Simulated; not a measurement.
# Molecular dynamics of Cs$_{2}$HgBiBr$_{6}$

input.yaml

```yaml
crystal:
  lattice:
    - [11.750824, 0.0, 0.0]
    - [0.0, 11.750824, 0.0]
    - [0.0, 0.0, 11.750824]
  atoms:
    - { symbol: Cs, position: [0.75, 0.75, 0.75] }
    - { symbol: Cs, position: [0.25, 0.25, 0.25] }
    - { symbol: Hg, position: [0.5, 0.5, 0.5] }
    - { symbol: Bi, position: [0.0, 0.0, 0.0] }
    - { symbol: Br, position: [0.245376, 0.5, 0.5] }
    - { symbol: Br, position: [0.5, 0.5, 0.245376] }
    - { symbol: Br, position: [0.754624, 0.5, 0.5] }
    - { symbol: Br, position: [0.5, 0.245376, 0.5] }
    - { symbol: Br, position: [0.5, 0.754624, 0.5] }
    - { symbol: Br, position: [0.5, 0.5, 0.754624] }
    - { symbol: Cs, position: [0.25, 0.25, 0.75] }
    - { symbol: Cs, position: [0.75, 0.75, 0.25] }
    - { symbol: Hg, position: [0.0, 0.0, 0.5] }
    - { symbol: Bi, position: [0.5, 0.5, 0.0] }
    - { symbol: Br, position: [0.745376, 0.0, 0.5] }
    - { symbol: Br, position: [0.0, 0.0, 0.245376] }
    - { symbol: Br, position: [0.254624, 0.0, 0.5] }
    - { symbol: Br, position: [0.0, 0.745376, 0.5] }
    - { symbol: Br, position: [0.0, 0.254624, 0.5] }
    - { symbol: Br, position: [0.0, 0.0, 0.754624] }
    - { symbol: Cs, position: [0.25, 0.75, 0.25] }
    - { symbol: Cs, position: [0.75, 0.25, 0.75] }
    - { symbol: Hg, position: [0.0, 0.5, 0.0] }
    - { symbol: Bi, position: [0.5, 0.0, 0.5] }
    - { symbol: Br, position: [0.745376, 0.5, 0.0] }
    - { symbol: Br, position: [0.0, 0.5, 0.745376] }
    - { symbol: Br, position: [0.254624, 0.5, 0.0] }
    - { symbol: Br, position: [0.0, 0.245376, 0.0] }
    - { symbol: Br, position: [0.0, 0.754624, 0.0] }
    - { symbol: Br, position: [0.0, 0.5, 0.254624] }
    - { symbol: Cs, position: [0.75, 0.25, 0.25] }
    - { symbol: Cs, position: [0.25, 0.75, 0.75] }
    - { symbol: Hg, position: [0.5, 0.0, 0.0] }
    - { symbol: Bi, position: [0.0, 0.5, 0.5] }
    - { symbol: Br, position: [0.245376, 0.0, 0.0] }
    - { symbol: Br, position: [0.5, 0.0, 0.745376] }
    - { symbol: Br, position: [0.754624, 0.0, 0.0] }
    - { symbol: Br, position: [0.5, 0.745376, 0.0] }
    - { symbol: Br, position: [0.5, 0.254624, 0.0] }
    - { symbol: Br, position: [0.5, 0.0, 0.254624] }
basis:
  ecutwfc: 420.0
kpoints:
  mp_grid: { grid: [1, 1, 1] }
hamiltonian:
  xc: pbe
scf:
  occupations: { method: fermi_dirac, width: 0.05 }
  lower_state_search: "off"
md:
  timestep: 3
  n_steps: 180
  ensemble: nvt_langevin
  temperature: 700.0
  initial_velocities: maxwell_boltzmann
  seed: 29762
  friction: 0.01
```

Command:

```bash
$ dft run input.yaml --threads 4 --pin off --max-ram 10240MiB --backend cpu --events-out ev --progress --plain --runs-dir out
```

It starts from an unrelaxed structure (largest force component 0.65 eV/Å).

Output, in part (step lines):

```
md step     0: t =     0.00 fs  T =   682.5 K  F+E_penalty+E_count = -217042.00864573 eV  E_kin = 3.528798 eV  (11 SCF iters)
md step     1: t =     3.00 fs  T =   695.7 K  F+E_penalty+E_count = -217042.04745390 eV  E_kin = 3.597253 eV  (12 SCF iters)
md step     2: t =     6.00 fs  T =   719.1 K  F+E_penalty+E_count = -217042.08918405 eV  E_kin = 3.718206 eV  (12 SCF iters)
md step     3: t =     9.00 fs  T =   735.4 K  F+E_penalty+E_count = -217042.12550715 eV  E_kin = 3.802071 eV  (12 SCF iters)
md step     4: t =    12.00 fs  T =   734.0 K  F+E_penalty+E_count = -217042.15271488 eV  E_kin = 3.795130 eV  (12 SCF iters)
md step     5: t =    15.00 fs  T =   808.7 K  F+E_penalty+E_count = -217042.16804823 eV  E_kin = 4.181140 eV  (9 SCF iters)
md step     6: t =    18.00 fs  T =   765.4 K  F+E_penalty+E_count = -217042.16620668 eV  E_kin = 3.957528 eV  (10 SCF iters)
md step     7: t =    21.00 fs  T =   750.2 K  F+E_penalty+E_count = -217042.14390097 eV  E_kin = 3.878633 eV  (9 SCF iters)
[... lines left out ...]
```

The steps, from the saved trajectory:

```tsv
time (fs)	T (K)	potential energy less start (eV)
0.0	682	0.000
18.0	765	-0.158
36.0	730	0.218
54.0	482	0.916
72.0	501	0.994
90.0	656	0.596
108.0	686	0.368
126.0	722	0.460
144.0	743	0.946
162.0	632	1.585
180.0	630	1.984
198.0	625	1.956
216.0	717	1.625
234.0	720	1.308
252.0	793	1.040
270.0	767	0.933
288.0	701	0.999
306.0	692	1.032
324.0	712	0.978
342.0	687	0.758
360.0	756	0.452
378.0	736	0.267
396.0	754	0.291
414.0	807	0.549
432.0	729	0.806
450.0	565	0.715
468.0	550	0.482
486.0	706	0.466
504.0	666	0.649
522.0	651	0.937
540.0	731	0.845
```

All steps were run. A run of 0.54 ps of so small a system gives no equilibrium averages. Limits of this set-up: coarse k mesh.

Mean squared displacements from the first frame to the last, about the centre of mass: Cs 0.30 Å², Hg 0.70 Å², Bi 0.28 Å², Br 0.45 Å².

Last frame:

```xyz
40
Lattice="11.7508 0.0000 0.0000 0.0000 11.7508 0.0000 0.0000 0.0000 11.7508" Properties=species:S:1:pos:R:3
Cs 8.455 8.409 8.992
Cs 3.059 3.102 3.157
Hg 5.135 6.576 6.444
Bi 0.289 -0.156 0.073
Br 1.917 6.117 5.824
Br 5.501 5.624 3.091
Br 8.130 5.464 5.940
Br 5.790 2.870 5.441
Br 5.787 9.028 5.176
Br 6.162 5.356 9.136
Cs 2.523 3.109 9.485
Cs 8.423 8.977 2.871
Hg 0.109 -0.112 5.848
Bi 6.085 5.708 0.271
Br 9.244 -0.182 6.331
Br 0.219 -0.305 3.025
Br 2.985 0.023 5.962
Br -0.269 8.682 6.013
Br 0.377 2.727 6.127
Br -0.240 0.334 9.141
Cs 2.666 8.816 2.436
Cs 8.289 2.451 8.684
Hg 0.637 6.333 0.187
Bi 6.367 -0.039 5.677
Br 8.933 6.099 0.543
Br -0.347 5.074 8.670
Br 3.113 5.180 0.470
Br 0.024 2.424 0.757
Br -0.264 8.840 -0.447
Br -0.839 5.247 3.207
Cs 8.889 2.790 3.062
Cs 2.724 9.399 8.625
Hg 6.340 0.269 -0.526
Bi -0.735 5.827 6.144
Br 3.232 0.199 0.218
Br 5.812 -0.926 8.155
Br 9.149 -0.115 0.789
Br 5.355 8.658 0.238
Br 6.420 2.977 0.774
Br 5.550 -0.009 3.023
```

Time of the run: 21 min on 4 threads of Intel(R) Xeon(R) Platinum 8488C (Sapphire Rapids) (shared host), peak memory 1.9 GiB.
